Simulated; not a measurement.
# LiSe+ (triplet): correlated methods under varied settings at distance Se1–Li2 = 6.844 Å

What do other methods and options give for LiSe+ (triplet) at this geometry, and how long do they take?

Program: an electronic-structure code, Gaussian basis. Level of theory: the settings change from run to run. These are calculated values, not measurements.

73 further runs of the same task are left out: 55 for a known fault of the program, 12 that didn't finish, 6 set aside as unsound or not needed.

### Step 1. The system

The geometry derives from a PBE0/def2-TZVP stationary point (not a proven minimum). One bond is set to the value named and the two fragments are kept rigid. No spin-orbit coupling is included. The filled d shell of Se may be among the frozen orbitals whatever the setting's name suggests; the logs give the count.

2 atoms, charge 1, spin multiplicity 3.

Atoms are counted from 1 here; the program's logs count them from 0.

No contacts short enough for the rule that draws bonds.

### Step 2. HF/pcseg-2

Input file in.yaml:

```yaml
crystal:
  periodic: [false, false, false]
  atoms:
    - {symbol: Se, position_ang: [0.000000, 0.000000, 0.000000]}
    - {symbol: Li, position_ang: [0.000000, 0.000000, 6.844000]}
basis:
  gaussian: {orbitals: pcseg-2}
total_charge: 1
magnetization: {spin_polarized: true, initial_magnetization: 2}
hamiltonian: {xc: hf}
scf: {lower_state_search: light}
output: {orbitals: {seedname: orbitals}}
```

The run is started by

```console
dft run in.yaml --threads 1 --pin off --events-out ev --progress --plain --max-ram 2393MiB
```

Log:

```text
Functional definition: HF
  name "HF"
  cite "Fock, Z. Phys. 61, 126 (1930) doi:10.1007/BF01340294"
  parent pbe
  exchange = exact_x
  correlation = 0
450 factors; integrals over basis functions are off by at most 1.5e-3 eV
mean field evaluation 1: about -65499.3348 eV, gradient 1.2e1 eV
mean field evaluation 2: about -65499.3414 eV, gradient 1.2e1 eV
mean field evaluation 4: about -65499.9943 eV, gradient 8.9e-1 eV
mean field evaluation 8: about -65500.0063 eV, gradient 1.1e-4 eV
mean field evaluation 16: about -65500.0063 eV, gradient 4.1e-6 eV
mean field evaluation 32: about -65499.7737 eV, gradient 4.2e0 eV
mean field evaluation 64: about -65499.9539 eV, gradient 1.7e-2 eV
mean field -65500.00631722 eV, -2407.0808346588 hartree, gradient 4.1e-6 eV, S^2 2.010254; 3 other end points of the search recorded, 0 dependent functions left out
reference -65500.00631722 eV, -2407.0808346588 hartree; 19, 17 occupied and 39, 41 virtual orbitals, 450 factors
Total energy: -65500.00631722 eV, -2407.0808346588 hartree
```

Wall time 1.4 s (1 thread of Arm Neoverse V1, shared host).

From the report: ⟨S²⟩ of the determinant 2.010 (pure triplet: 2.00).

### Step 3. MP2 on UHF/6-31G*

Input file in.yaml:

```yaml
crystal:
  periodic: [false, false, false]
  atoms:
    - {symbol: Se, position_ang: [0.000000, 0.000000, 0.000000]}
    - {symbol: Li, position_ang: [0.000000, 0.000000, 6.844000]}
basis:
  gaussian: {orbitals: "6-31G*"}
total_charge: 1
magnetization: {spin_polarized: true, initial_magnetization: 2}
correlation: {method: mp2, electrons: all}
output: {forces: true}
```

Same command.

Log, cut to the lines that bear on the results:

```text
Functional definition: HF
  name "HF"
  cite "Fock, Z. Phys. 61, 126 (1930) doi:10.1007/BF01340294"
  parent pbe
[...]
472 factors; integrals over basis functions are off by at most 3.7e-4 eV
[...]
mean field -65491.38380148 eV, -2406.7639630499 hartree, gradient 1.3e-6 eV, S^2 2.006895; 10 other end points of the search recorded, 0 dependent functions left out
reference -65491.38380148 eV, -2406.7639630499 hartree; 19, 17 occupied and 31, 33 virtual orbitals, 472 factors
second order -7.65702519 eV of doubles, -0.00000000 eV of singles
[...]
Total energy: -65499.04082666 eV, -2407.0453535355 hartree
Atom 0 at     0.000000     0.000000     0.000000 Å, force     0.000000     0.000000     0.026081 eV/Å
Atom 1 at     0.000000     0.000000     6.844000 Å, force    -0.000000    -0.000000    -0.026081 eV/Å
Dipole moment:    -0.000000    -0.000000     6.234244 e Å
```

Wall time 2.3 s (1 thread of Arm Neoverse V1, shared host).

From the report: ⟨S²⟩ of the determinant 2.007 (pure triplet: 2.00).

### Step 4. HF/def2-mTZVP

Input file in.yaml:

```yaml
crystal:
  periodic: [false, false, false]
  atoms:
    - {symbol: Se, position_ang: [0.000000, 0.000000, 0.000000]}
    - {symbol: Li, position_ang: [0.000000, 0.000000, 6.844000]}
basis:
  gaussian: {orbitals: def2-mTZVP}
total_charge: 1
magnetization: {spin_polarized: false, initial_magnetization: 2}
hamiltonian: {xc: hf}
output: {forces: true, orbitals: {seedname: orbitals}}
```

Same command.

Log, cut to the lines that bear on the results:

```text
Functional definition: HF
  name "HF"
  cite "Fock, Z. Phys. 61, 126 (1930) doi:10.1007/BF01340294"
  parent pbe
[...]
427 factors; integrals over basis functions are off by at most 1.7e-4 eV
[...]
mean field -65499.39097035 eV, -2407.0582210786 hartree, gradient 5.1e-6 eV, S^2 2.000000; 2 other end points of the search recorded, 0 dependent functions left out
[...]
reference -65499.39097035 eV, -2407.0582210786 hartree; 19, 17 occupied and 25, 27 virtual orbitals, 427 factors
Total energy: -65499.39097035 eV, -2407.0582210786 hartree
Atom 0 at     0.000000     0.000000     0.000000 Å, force    -0.000000    -0.000000     0.020008 eV/Å
Atom 1 at     0.000000     0.000000     6.844000 Å, force    -0.000000    -0.000000    -0.020008 eV/Å
Dipole moment:     0.000000     0.000000     6.249193 e Å
```

Wall time 0.84 s (1 thread of Arm Neoverse V1, shared host).

### Step 5. CCSDT on ROHF/cc-pVDZ

Input file in.yaml:

```yaml
crystal:
  periodic: [false, false, false]
  atoms:
    - {symbol: Se, position_ang: [0.000000, 0.000000, 0.000000]}
    - {symbol: Li, position_ang: [0.000000, 0.000000, 6.844000]}
basis:
  gaussian: {orbitals: cc-pVDZ}
total_charge: 1
magnetization: {spin_polarized: false, initial_magnetization: 2}
correlation: {method: ccsdt, electrons: outside_noble_gas}
accuracy: high
```

The command is unchanged.

Log, cut to the lines that bear on the results:

```text
Functional definition: HF
  name "HF"
  cite "Fock, Z. Phys. 61, 126 (1930) doi:10.1007/BF01340294"
  parent pbe
[...]
679 factors; integrals over basis functions are off by at most 4.6e-9 eV
[...]
mean field -65498.65929303 eV, -2407.0313324329 hartree, gradient 1.2e-8 eV, S^2 2.000000; 9 other end points of the search recorded, 0 dependent functions left out
[...]
determinant -65498.65929303 eV, -2407.0313324329 hartree, with singles and doubles -65501.11943620 eV, -2407.1217410271 hartree
determinant -65498.60393334 eV, -2407.0292980019 hartree, with singles and doubles -65501.06490509 eV, -2407.1197370456 hartree
determinant -65498.65929303 eV, -2407.0313324329 hartree, with singles and doubles -65501.11986389 eV, -2407.1217567443 hartree
determinant -65498.60393334 eV, -2407.0292980019 hartree, with singles and doubles -65501.06504726 eV, -2407.1197422701 hartree
15 core orbitals not correlated: weight in the atoms' cores, before any rotation towards them, 1.000 or more for the frozen orbitals, at most 0.000 for the correlated occupied ones
reference -65498.65929303 eV, -2407.0313324329 hartree; 4, 2 occupied and 22, 24 virtual orbitals, 679 factors
second order -1.99112233 eV of doubles, -0.06321954 eV of singles
cycle   1  -2.37818832 eV  change   -3.2e-1 eV  update   3.7e-2
[...]
cycle  37  -2.49155703 eV  change   4.1e-12 eV  update  5.2e-10
Total energy: -65501.15085005 eV, -2407.1228954648 hartree
```

Wall time 6 s (1 thread of Arm Neoverse V1, shared host).

From the report: correlation -2.4916 eV; T1 0.012; largest double amplitude 0.05.

### Step 6. BCCD on UHF/cc-pVDZ

Input file in.yaml:

```yaml
crystal:
  periodic: [false, false, false]
  atoms:
    - {symbol: Se, position_ang: [0.000000, 0.000000, 0.000000]}
    - {symbol: Li, position_ang: [0.000000, 0.000000, 6.844000]}
basis:
  gaussian: {orbitals: cc-pVDZ}
total_charge: 1
magnetization: {spin_polarized: true, initial_magnetization: 2}
correlation: {method: bccd, electrons: outside_noble_gas}
output: {forces: true}
```

Launched as before.

Log, cut to the lines that bear on the results:

```text
Functional definition: HF
  name "HF"
  cite "Fock, Z. Phys. 61, 126 (1930) doi:10.1007/BF01340294"
  parent pbe
[...]
456 factors; integrals over basis functions are off by at most 2.5e-4 eV
[...]
mean field -65498.75927222 eV, -2407.0350066005 hartree, gradient 4.4e-6 eV, S^2 2.006550; 8 other end points of the search recorded, 0 dependent functions left out
determinant -65498.75927222 eV, -2407.0350066005 hartree, with singles and doubles -65501.12894920 eV, -2407.1220906233 hartree
determinant -65498.70276021 eV, -2407.0329298224 hartree, with singles and doubles -65501.07423277 eV, -2407.1200798315 hartree
determinant -65495.58341544 eV, -2406.9182960165 hartree, with no singles and doubles
determinant -65498.75927222 eV, -2407.0350066005 hartree, with singles and doubles -65501.12928922 eV, -2407.1221031187 hartree
[...]
determinant -65498.75927222 eV, -2407.0350066005 hartree, with singles and doubles -65501.12924709 eV, -2407.1221015706 hartree
determinant -65498.70276021 eV, -2407.0329298224 hartree, with singles and doubles -65501.07437325 eV, -2407.1200849941 hartree
15 core orbitals not correlated: weight in the atoms' cores, before any rotation towards them, 1.000 or more for the frozen orbitals, at most 0.000 for the correlated occupied ones
reference -65498.75927222 eV, -2407.0350066005 hartree; 4, 2 occupied and 22, 24 virtual orbitals, 456 factors
second order -1.94259211 eV of doubles, -0.00000000 eV of singles
cycle   1  -2.36917115 eV  change    8.0e-4 eV  update   5.8e-4
[...]
cycle  12  -2.36910886 eV  change    1.0e-8 eV  update   1.4e-8
[...]
Total energy: -65501.12838108 eV, -2407.1220697451 hartree
Atom 0 at     0.000000     0.000000     0.000000 Å, force    -0.000000     0.000000     0.028105 eV/Å
Atom 1 at     0.000000     0.000000     6.844000 Å, force    -0.000000    -0.000000    -0.028105 eV/Å
Dipole moment:     0.000000     0.000000     6.235656 e Å
```

It took 3.2 s on 1 thread of Arm Neoverse V1, shared host.

From the report: ⟨S²⟩ of the determinant 2.007 (pure triplet: 2.00); correlation -2.3691 eV; largest double amplitude 0.05.

### Step 7. CCSD on UHF/def2-mTZVP

Input file in.yaml:

```yaml
crystal:
  periodic: [false, false, false]
  atoms:
    - {symbol: Se, position_ang: [0.000000, 0.000000, 0.000000]}
    - {symbol: Li, position_ang: [0.000000, 0.000000, 6.844000]}
basis:
  gaussian: {orbitals: def2-mTZVP}
total_charge: 1
magnetization: {spin_polarized: true, initial_magnetization: 2}
correlation: {method: ccsd, electrons: all}
accuracy: high
scf: {lower_state_search: off}
output: {forces: true}
```

Same command.

Log, cut to the lines that bear on the results:

```text
Functional definition: HF
  name "HF"
  cite "Fock, Z. Phys. 61, 126 (1930) doi:10.1007/BF01340294"
  parent pbe
[...]
603 factors; integrals over basis functions are off by at most 5.1e-9 eV
[...]
mean field -65499.49829215 eV, -2407.0621650820 hartree, gradient 1.5e-8 eV, S^2 2.007151; 0 other end points of the search recorded, 0 dependent functions left out
reference -65499.49829215 eV, -2407.0621650820 hartree; 19, 17 occupied and 25, 27 virtual orbitals, 603 factors
second order -7.02708003 eV of doubles, -0.00000000 eV of singles
cycle   1  -6.86263945 eV  change    1.6e-1 eV  update   4.7e-2
[...]
cycle  20  -7.08662092 eV  change   4.1e-10 eV  update   2.9e-9
[...]
Total energy: -65506.58491307 eV, -2407.3225935972 hartree
Atom 0 at     0.000000     0.000000     0.000000 Å, force     0.000000    -0.000000     0.020042 eV/Å
Atom 1 at     0.000000     0.000000     6.844000 Å, force    -0.000000     0.000000    -0.020042 eV/Å
Dipole moment:    -0.000000     0.000000     6.249219 e Å
Checks for a lower state left out: starts, cluster_reference, orbital_swaps, neighbouring_geometries, increment
```

It took 22 s on 1 thread of Arm Neoverse V1, shared host; peak memory 0.29 GiB.

From the report: ⟨S²⟩ of the determinant 2.007 (pure triplet: 2.00); correlation -7.0866 eV; T1 0.004; largest double amplitude 0.05.

### Step 8. BCCD on UHF/def2-SVPD

Input file in.yaml:

```yaml
crystal:
  periodic: [false, false, false]
  atoms:
    - {symbol: Se, position_ang: [0.000000, 0.000000, 0.000000]}
    - {symbol: Li, position_ang: [0.000000, 0.000000, 6.844000]}
basis:
  gaussian: {orbitals: def2-SVPD}
total_charge: 1
magnetization: {spin_polarized: true, initial_magnetization: 2}
correlation: {method: bccd, electrons: valence}
accuracy: high
output: {forces: true}
```

Same command.

Log, cut to the lines that bear on the results:

```text
Functional definition: HF
  name "HF"
  cite "Fock, Z. Phys. 61, 126 (1930) doi:10.1007/BF01340294"
  parent pbe
[...]
891 factors; integrals over basis functions are off by at most 4.8e-9 eV
[...]
mean field -65491.46621350 eV, -2406.7669916360 hartree, gradient 3.6e-8 eV, S^2 2.008677; 9 other end points of the search recorded, 0 dependent functions left out
determinant -65491.46621350 eV, -2406.7669916360 hartree, with singles and doubles -65496.97169512 eV, -2406.9693143535 hartree
determinant -65491.40839358 eV, -2406.7648667931 hartree, with singles and doubles -65496.91525176 eV, -2406.9672400984 hartree
determinant -65488.12827068 eV, -2406.6443244998 hartree, with no singles and doubles
determinant -65491.46621350 eV, -2406.7669916360 hartree, with singles and doubles -65496.99087843 eV, -2406.9700193272 hartree
[...]
determinant -65491.46621350 eV, -2406.7669916360 hartree, with singles and doubles -65496.99076124 eV, -2406.9700150206 hartree
determinant -65491.40839358 eV, -2406.7648667931 hartree, with singles and doubles -65496.93428683 eV, -2406.9679396242 hartree
9 core orbitals not correlated: weight in the atoms' cores, before any rotation towards them, 1.000 or more for the frozen orbitals, at most 0.000 for the correlated occupied ones
reference -65491.46621350 eV, -2406.7669916360 hartree; 10, 8 occupied and 34, 36 virtual orbitals, 891 factors
second order -5.30329124 eV of doubles, -0.00000000 eV of singles
cycle   1  -5.51748694 eV  change    7.1e-3 eV  update   2.1e-3
[...]
cycle  18  -5.51554169 eV  change  -8.3e-10 eV  update   1.1e-9
[...]
Total energy: -65496.98175519 eV, -2406.9696840545 hartree
Atom 0 at     0.000000     0.000000     0.000000 Å, force    -0.000000     0.000000     0.025983 eV/Å
Atom 1 at     0.000000     0.000000     6.844000 Å, force     0.000000    -0.000000    -0.025983 eV/Å
Dipole moment:    -0.000000     0.000000     6.191698 e Å
```

Run time: 29 s. Hardware: 1 thread of Arm Neoverse V1, shared host; peak memory 0.37 GiB.

From the report: ⟨S²⟩ of the determinant 2.009 (pure triplet: 2.00); correlation -5.5155 eV; largest double amplitude 0.03.

### Step 9. The runs in one table

Where basis and cores are those of an earlier FCI/cc-pVDZ run (-65501.1534 eV), and the state is the same kind, the miss against it is given.

| level | correlated | functions | energy (eV) | from FCI (meV) | time |
| --- | --- | --- | --- | --- | --- |
| HF/pcseg-2 |  | 58 | -65500.0063 |  | 1.4 s |
| MP2 on UHF/6-31G* | all | 50 | -65499.0408 |  | 2.3 s |
| HF/def2-mTZVP |  | 44 | -65499.3910 |  | 0.84 s |
| CCSDT on ROHF/cc-pVDZ | outside noble gas | 41 | -65501.1509 | 2.6 | 6 s |
| BCCD on UHF/cc-pVDZ | outside noble gas | 41 | -65501.1284 | 25.0 | 3.2 s |
| CCSD on UHF/def2-mTZVP | all | 44 | -65506.5849 |  | 22 s |
| BCCD on UHF/def2-SVPD | valence | 53 | -65496.9818 |  | 29 s |

### Step 10. Outcome

| quantity | value |
| --- | --- |
| runs | 7 |
| quickest | HF/def2-mTZVP, 0.84 s |
| slowest | BCCD on UHF/def2-SVPD, 29 s |

Total energies in different bases, with other cores or another treatment of relativity can't be set against each other. BCCD on UHF/def2-SVPD took 35 times as long as HF/def2-mTZVP; the jobs differ in more than the method. Among the correlated runs with a miss given, it spans +3 to +25 meV.
